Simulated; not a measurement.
# SiO2: phonon spectrum, part 2 of 2

This session takes SiO2 and sets out to tighten the relaxation for response calculations and test dynamical stability over the zone.

DFT PBE, scalar-relativistic, plane waves, PAW.

## Step 3: Changing settings: xc_grid 3, mp_grid.shift [0.5, 0.5, 0.5]

Contents of input.yaml:

```yaml
crystal:
  lattice:
    - [-2.5148596363, 2.5148596363, 3.6880495083]
    - [2.5148596363, -2.5148596363, 3.6880495083]
    - [2.5148596363, 2.5148596363, -3.6880495083]
  atoms:
    - { symbol: Si, position: [0.0, 0.0, 0.0] }
    - { symbol: Si, position: [0.75, 0.25, 0.5] }
    - { symbol: O, position: [0.9666561553, 0.625, 0.8416561553] }
    - { symbol: O, position: [0.375, 0.2166561553, 0.3416561553] }
    - { symbol: O, position: [0.7833438447, 0.125, 0.1583438447] }
    - { symbol: O, position: [0.875, 0.0333438447, 0.6583438447] }
basis:
  ecutwfc: 420
  xc_grid: 3
kpoints:
  mp_grid: { grid: [8, 8, 8], shift: [0.5, 0.5, 0.5] }
hamiltonian:
  xc: pbe
scf:
  occupations: { method: fixed }
output:
  forces: true
  eigenvalues: true
  stress: true
```

Launch:

```
> dft run input.yaml --threads 4 --pin off --max-ram 12288MiB --backend cpu --events-out ev --progress --plain --runs-dir out
```

Log:

```text
Warning: RAYON_NUM_THREADS=4 ignored (pool sized by the plan → 4); use --threads N
Engine: dft, aarch64-unknown-linux-gnu
Pseudopotentials: kind: paw
Pseudopotential: Si, paw, valence charge 4, recommended cutoff 420 eV (normal), Si.paw
Pseudopotential: O, paw, valence charge 6, recommended cutoff 420 eV (normal), O.paw
Functional definition: PBE
  parameter kappa = 0.804
  parameter beta = 0.06672455060314922
  exchange = pbe_x(kappa = kappa, mu = beta*pi^2/3)
  correlation = pbe_c(beta = beta)
Crystal: 6 atoms, lattice volume = 93.301 Å³
Basis set: ecut = 420 eV, 1849 PW (Γ), exchange–correlation on 108×108×108 points (27 copies of the dense FFT grid, shifted against one another)
Bands: 22, of which v1, the nominal top of the filled ones, is band 16 counted from 1 (15 counted from 0)
Symmetry: 8 space group operations
Space group: I-42d (ITA 122), of the structure as read, at distance tolerance 4.5e-5 Å
k-points: 56 of 512 (time reversal used)
Non-local potential: Si, projectors of the file, l = 0: 2, l = 1: 2, l = 2: 2
Non-local potential: O, projectors of the file, l = 0: 2, l = 1: 2, l = 2: 1
PAW form: soft (Blöchl's): semilocal exchange-correlation on the pseudo side does not see the compensation charge
PAW one-centre angular grid: Si, 110 points (default); XC on 64 Gauss nodes
PAW one-centre angular grid: O, 110 points (default); XC on 64 Gauss nodes
Initial density: superposition of atomic densities (neutral atoms: chi_scale 0, normalization atom), corrected by the library's trained network
Initial wavefunctions: pseudopotential atomic-orbital guess
Functional: x = pbe(κ = 0.804, μ = 0.2195149727645171), c = pbe(β = 0.06672455060314922)
SCF iter   1: F=—  HF=-3548.207377 eV  |F-HF|=—  |Δ(HF+E_count)|=         —  Δρ=8.83e-4  dr2=2.03e-4  ethr=1.77e-3  ⟨swp⟩=4.9  Hψ=6237  notcnv=0  defer=201
preconditioner: auto → none  [insulator: Δε(μ)=5.819 eV  Ē_g=16.432 eV  n_scr=14 (ndim 8)  ℏωp=21.7 eV  f_vac=0.265  ε∞_Penn≈2.8]
SCF iter   2: F=—  HF=-3548.208958 eV  |F-HF|=—  |Δ(HF+E_count)|=   1.58e-3  Δρ=4.62e-4  dr2=6.12e-5  ethr=6.35e-7  ⟨swp⟩=2.3  Hψ=2731  notcnv=0  defer=224
SCF iter   3: F=—  HF=-3548.209370 eV  |F-HF|=—  |Δ(HF+E_count)|=   4.12e-4  Δρ=2.44e-4  dr2=3.04e-5  ethr=1.91e-7  ⟨swp⟩=2.0  Hψ=2152  notcnv=0  defer=168
automatic band count: iteration 3 solves 21 bands in place of 22: the levels show a gap, and the empty bands left out lie too high to hold charge; the band table lists the bands solved (type scf.n_extra_bands for more)
SCF iter   4: F=—  HF=-3548.209409 eV  |F-HF|=—  |Δ(HF+E_count)|=   3.90e-5  Δρ=3.55e-5  dr2=6.29e-7  ethr=9.50e-8  ⟨swp⟩=2.0  Hψ=1818  notcnv=0  defer=168
iter 5 did not close the SCF: its close was put off for the readings that it lacked (scf_convergence_deferred on its scf_iter line)
SCF iter   5: F=-3548.209409 eV  HF=-3548.209409 eV  |F-HF|=3.85e-8  |Δ(HF+E_count)|=   2.68e-8  Δρ=1.14e-5  dr2=4.71e-8  ethr=1.97e-9  ⟨swp⟩=2.2  Hψ=1894  notcnv=0  defer=168
SCF iter   6: F=-3548.209409 eV  HF=-3548.209409 eV  |F-HF|=7.94e-10  |Δ(HF+E_count)|=   5.00e-8  Δρ=1.07e-6  dr2=3.71e-10  ethr=1.47e-10  ⟨swp⟩=9.0  Hψ=6690  notcnv=0
SCF 1 converged in 6 iterations: F = -3548.209409 eV  dr2 = 3.71e-10
SCF converged after 6 iterations
Free energy (F): -3548.209409 eV
Harris-Foulkes:  -3548.209409 eV  (|F-HF|=7.94e-10)
Internal energy: -3548.209409 eV  (E = F + TS)
E sigma→0 (E₀):  -3548.209409 eV
Fermi energy:    0.508831 eV
--- Per-component energies (eV) ---
  E_band       = -196.404403
  E_kinetic    = 802.623134
  E_local      = -2384.474042  (includes V_loc(G=0)·N_el)
  E_nonlocal   = 239.666035
  E_hartree    = 885.896126
  E_xc         = -407.735325
  E_vxc        = -473.138761  (∫ρ·V_xc dr)
  E_paw        = -1662.207786  (= ΣΔE_a)
  E_vpaw       = -152.883614  (= ΣTr[D̂ρ^β])
  E_aug_tail   = 0.010380  (compensation charges beyond the density's cutoff)
  E_ewald      = -1021.987931
  E_smearing   = -0.000000  (= −TS)
  E_closure    = -0.000000  (closes the sum)
  Σ components = -3548.209409   (vs F -3548.209409, Δ=0.00e0)
--- Forces (eV/Å), atoms counted from 1 ---
  atom   1  Si     0.00000000     0.00000000    -0.00000000
  atom   2  Si    -0.00000000     0.00000000     0.00000000
  atom   3  O      0.00000000    -0.00005574     0.00000000
  atom   4  O     -0.00005574    -0.00000000    -0.00000000
  atom   5  O      0.00000000     0.00005574    -0.00000000
  atom   6  O      0.00005574    -0.00000000     0.00000000
  max |Σ_I F_I| component: 8.15e-17 eV/Å
--- Stress (GPa, compression-positive) ---
        0.007242       0.000000       0.000000
        0.000000       0.007242      -0.000000
        0.000000      -0.000000       0.000415
  P = ⅓ Tr σ = 0.0050 GPa (0.050 kbar)
--- Band table (eV; the first three rows and the last of 56) ---
  k-point 0: bands = ["-18.4866", "-16.6801", "-16.5657", "-16.5191", "-8.4927", "-5.0815", "-4.8572", "-4.6390", "-1.9563", "-1.4988", "-1.3349", "-1.0880", "-1.0377", "-0.1204", "0.4549", "0.4628", "6.6461", "9.4612", "10.2322", "10.7154", "11.4064"]
  k-point 1: bands = ["-18.3114", "-16.9481", "-16.5719", "-16.5317", "-8.0568", "-5.4515", "-4.6678", "-4.4819", "-2.0614", "-1.6941", "-1.4053", "-1.1725", "-1.0408", "-0.1330", "0.3359", "0.3506", "7.4688", "9.8436", "9.9643", "10.6150", "11.6077"]
  k-point 2: bands = ["-18.0365", "-17.3068", "-16.5749", "-16.5523", "-7.4273", "-6.0145", "-4.4448", "-4.3424", "-2.1464", "-1.9653", "-1.4406", "-1.3850", "-0.7908", "-0.2178", "0.2070", "0.2146", "8.5235", "9.9068", "10.0619", "10.7882", "11.2767"]
  k-point 55: bands = ["-17.7135", "-17.6406", "-16.5914", "-16.5883", "-6.6444", "-6.4729", "-4.4255", "-4.3786", "-2.0616", "-1.8767", "-1.5958", "-1.3197", "-0.9309", "-0.8188", "0.1081", "0.1986", "9.3043", "9.3586", "10.4489", "10.6824", "11.6038"]
```

Wall time 2.7 s (4 threads of Arm Neoverse V2, shared host); peak memory 0.39 GiB.

```
    run     ending  energy change  pressure (GPa)  gap (eV)  force (eV/Å)  cycles   time
 step 2  converged              0             0.0      5.73          0.00      37   21 s
variant  converged   0.0 meV/atom             0.0      5.82          0.00       6  2.7 s
```

Changing the numerical grids and k-point mesh moves the energy by 0.0 meV/atom, and the gap on the mesh goes from 5.73 to 5.82 eV. A gap read on a mesh depends on which points the mesh holds, and a coarse mesh shifts the density too.

## Step 4: Phonon dispersion

Contents of input.yaml:

```yaml
crystal:
  lattice:
    - [-2.5148596363, 2.5148596363, 3.6880495083]
    - [2.5148596363, -2.5148596363, 3.6880495083]
    - [2.5148596363, 2.5148596363, -3.6880495083]
  atoms:
    - { symbol: Si, position: [0.0, 0.0, 0.0] }
    - { symbol: Si, position: [0.75, 0.25, 0.5] }
    - { symbol: O, position: [0.9666561553, 0.625, 0.8416561553] }
    - { symbol: O, position: [0.375, 0.2166561553, 0.3416561553] }
    - { symbol: O, position: [0.7833438447, 0.125, 0.1583438447] }
    - { symbol: O, position: [0.875, 0.0333438447, 0.6583438447] }
basis:
  ecutwfc: 420
kpoints:
  mp_grid: { grid: [8, 8, 8] }
hamiltonian:
  xc: pbe
scf:
  occupations: { method: fixed }
output:
  eigenvalues: true
phonons:
  method: dfpt
  dielectric: true
  rigid_motions: translations
  eigenvectors: true
  qmesh: [4, 4, 4]
  temperatures: { t_max: 1000, t_step: 100 }
  qpath:
    path:
      - [[0.0, 0.0, 0.0], [0.0, 0.0, 0.5], [0.25, 0.25, 0.25], [0.0, 0.5, 0.0], [0.0, 0.0, 0.0], [0.5, 0.5, -0.5], [0.36624493, 0.63375507, -0.36624493]]
      - [[-0.36624493, 0.36624493, 0.36624493], [0.0, 0.0, 0.0]]
      - [[0.0, 0.0, 0.5], [-0.23248986, 0.23248986, 0.5]]
      - [[0.5, 0.5, -0.23248986], [0.5, 0.5, -0.5]]
    npoints: 8
```

Launch:

```
> dft run input.yaml --threads 4 --pin off --max-ram 12288MiB --backend cpu --events-out ev --progress --plain --runs-dir out
```

Log, shortened:

```text
Warning: phonons: the dynamical matrix that this run interpolates holds no multipole term above the dipole-dipole one, and a site of this crystal is no centre of inversion, so its interpolated transverse optical and acoustic branches and sound speeds can stay off near Gamma, and the [...]
Warning: RAYON_NUM_THREADS=4 ignored (pool sized by the plan → 4); use --threads N
[...]
[... 4 set-up lines as earlier in the session ...]
[...]
Crystal: 6 atoms, lattice volume = 93.301 Å³
Basis set: ecut = 420 eV, 1849 PW (Γ), exchange–correlation on 72×72×72 points (8 copies of the dense FFT grid, shifted against one another)
Bands: 22, of which v1, the nominal top of the filled ones, is band 16 counted from 1 (15 counted from 0)
[... 1 set-up line as earlier in the session ...]
k-points: 260 of 512 (irreducible under 1 space group operation, time reversal used)
[...]
  q = [0.2500, -0.2500, -0.5000] (star 4, 9 solved perturbations in 3936 linear systems a pass and spin channel, the states on 512 of 512 k-point pairs; hermiticity 2.38e-7, symmetrization 2.95e-7): 145.06 145.06 196.87 196.87 309.40 309.40 333.42 333.42 399.54 399.54 582.21 582.21 784.18 [...]
  q = [-0.5000, -0.5000, -0.5000] (star 1, 5 solved perturbations in 678 linear systems a pass and spin channel, the states on 260 of 512 k-point pairs; hermiticity 4.01e-7, symmetrization 5.09e-8): 35.86 35.86 279.08 279.08 313.77 313.77 333.12 333.12 370.85 370.85 586.28 586.28 783.45 [...]
  sum rule: each row above includes the acoustic sum rule's correction from the zone centre's row sums; it moved no ω² by more than (0.94 cm⁻¹)²
  mesh force constants: q→R imaginary residual 1.95e-18; ASR residual 5.071e-5 → 0.000e0 eV/Å²; symmetrization residual 2.842e-14 eV/Å²
  interpolated dispersion: 77 rows × 18 modes
  density of states and harmonic sums: on the 16×16×20 q-mesh, interpolated from the force constants of a 4×4×4 supercell (with the dipole–dipole term)
  largest difference from the sums on the solved wave vectors: F 2.21e-3 eV, S 6.29e-6 and C_V 3.95e-6 eV/K
[...]
```

Run time: 36 min. Hardware: 4 threads of Arm Neoverse V2, shared host; peak memory 2.4 GiB.

Frequencies at the path's corners, from the force constants of the 4×4×4 mesh (cm⁻¹):

```
point                                                                  frequencies
    X    96 96 236 236 290 290 333 333 397 397 600 600 771 771 1037 1037 1159 1159
    P  175 175 180 180 291 291 314 314 418 418 593 593 775 775 1037 1037 1157 1157
    N    46 51 170 241 275 307 323 372 410 427 473 698 751 775 1036 1042 1144 1155
    M    36 36 279 279 314 314 333 333 371 371 586 586 783 783 1042 1042 1158 1158
    S   36 153 232 238 283 288 337 364 384 402 550 614 774 794 1038 1043 1153 1158
   S0   36 153 232 238 283 288 337 364 384 402 550 614 774 794 1038 1043 1153 1158
    R  151 151 191 191 308 308 334 334 400 400 583 583 783 783 1039 1039 1156 1156
    G  151 151 191 191 308 308 334 334 400 400 583 583 783 783 1039 1039 1156 1156
```

Phonon density of states in bins of 40 cm⁻¹:

| bin centre (cm⁻¹) | share of modes (%) |
| --- | --- |
| 20 | 0.2 |
| 60 | 3.9 |
| 100 | 5.0 |
| 140 | 4.0 |
| 180 | 5.1 |
| 220 | 4.8 |
| 260 | 4.1 |
| 300 | 5.4 |
| 340 | 7.9 |
| 380 | 6.5 |
| 420 | 8.6 |
| 460 | 0.1 |
| 500 | 2.8 |
| 540 | 2.1 |
| 580 | 0.8 |
| 620 | 1.5 |
| 660 | 2.1 |
| 700 | 1.6 |
| 740 | 2.9 |
| 780 | 8.5 |
| 820 | 0.0 |
| 860 | 0.0 |
| 900 | 0.0 |
| 940 | 0.0 |
| 980 | 0.0 |
| 1020 | 6.6 |
| 1060 | 4.5 |
| 1100 | 0.8 |
| 1140 | 5.7 |
| 1180 | 4.6 |

phthermo.tsv, divided by the number of atoms:

```
T (K)  F_vib (meV)  S (k_B)  C_V (k_B)
    0        100.8     0.00       0.00
  100         99.4     0.44       0.67
  200         92.6     1.13       1.36
  300         80.1     1.78       1.83
  400         62.2     2.35       2.15
  500         39.7     2.86       2.37
  600         13.2     3.30       2.52
  700        -17.0     3.70       2.63
  800        -50.5     4.06       2.70
  900        -86.9     4.38       2.76
 1000       -125.9     4.67       2.80
```

## Step 5: Results

What follows sums up all 2 parts.

| quantity | value |
| --- | --- |
| highest frequency on the q mesh (Γ without the LO field) | 1183 cm⁻¹ |
| zero-point energy | 100.8 meV/atom |
| S and C_V at 300 K | 1.78 and 1.83 k_B/atom |
| step 3, run with xc_grid 3, mp_grid.shift [0.5, 0.5, 0.5] (against step 2) | 0.0 meV/atom; the gap on the mesh goes from 5.73 to 5.82 eV |

On the 4×4×4 q mesh all modes are real. At 300 K the heat capacity has reached 61 % of the Dulong–Petit value: stiff, high modes are still partly frozen out.

These are semilocal Kohn-Sham gaps, which aren't the measured quantity. Such gaps usually fall short of the measured ones.
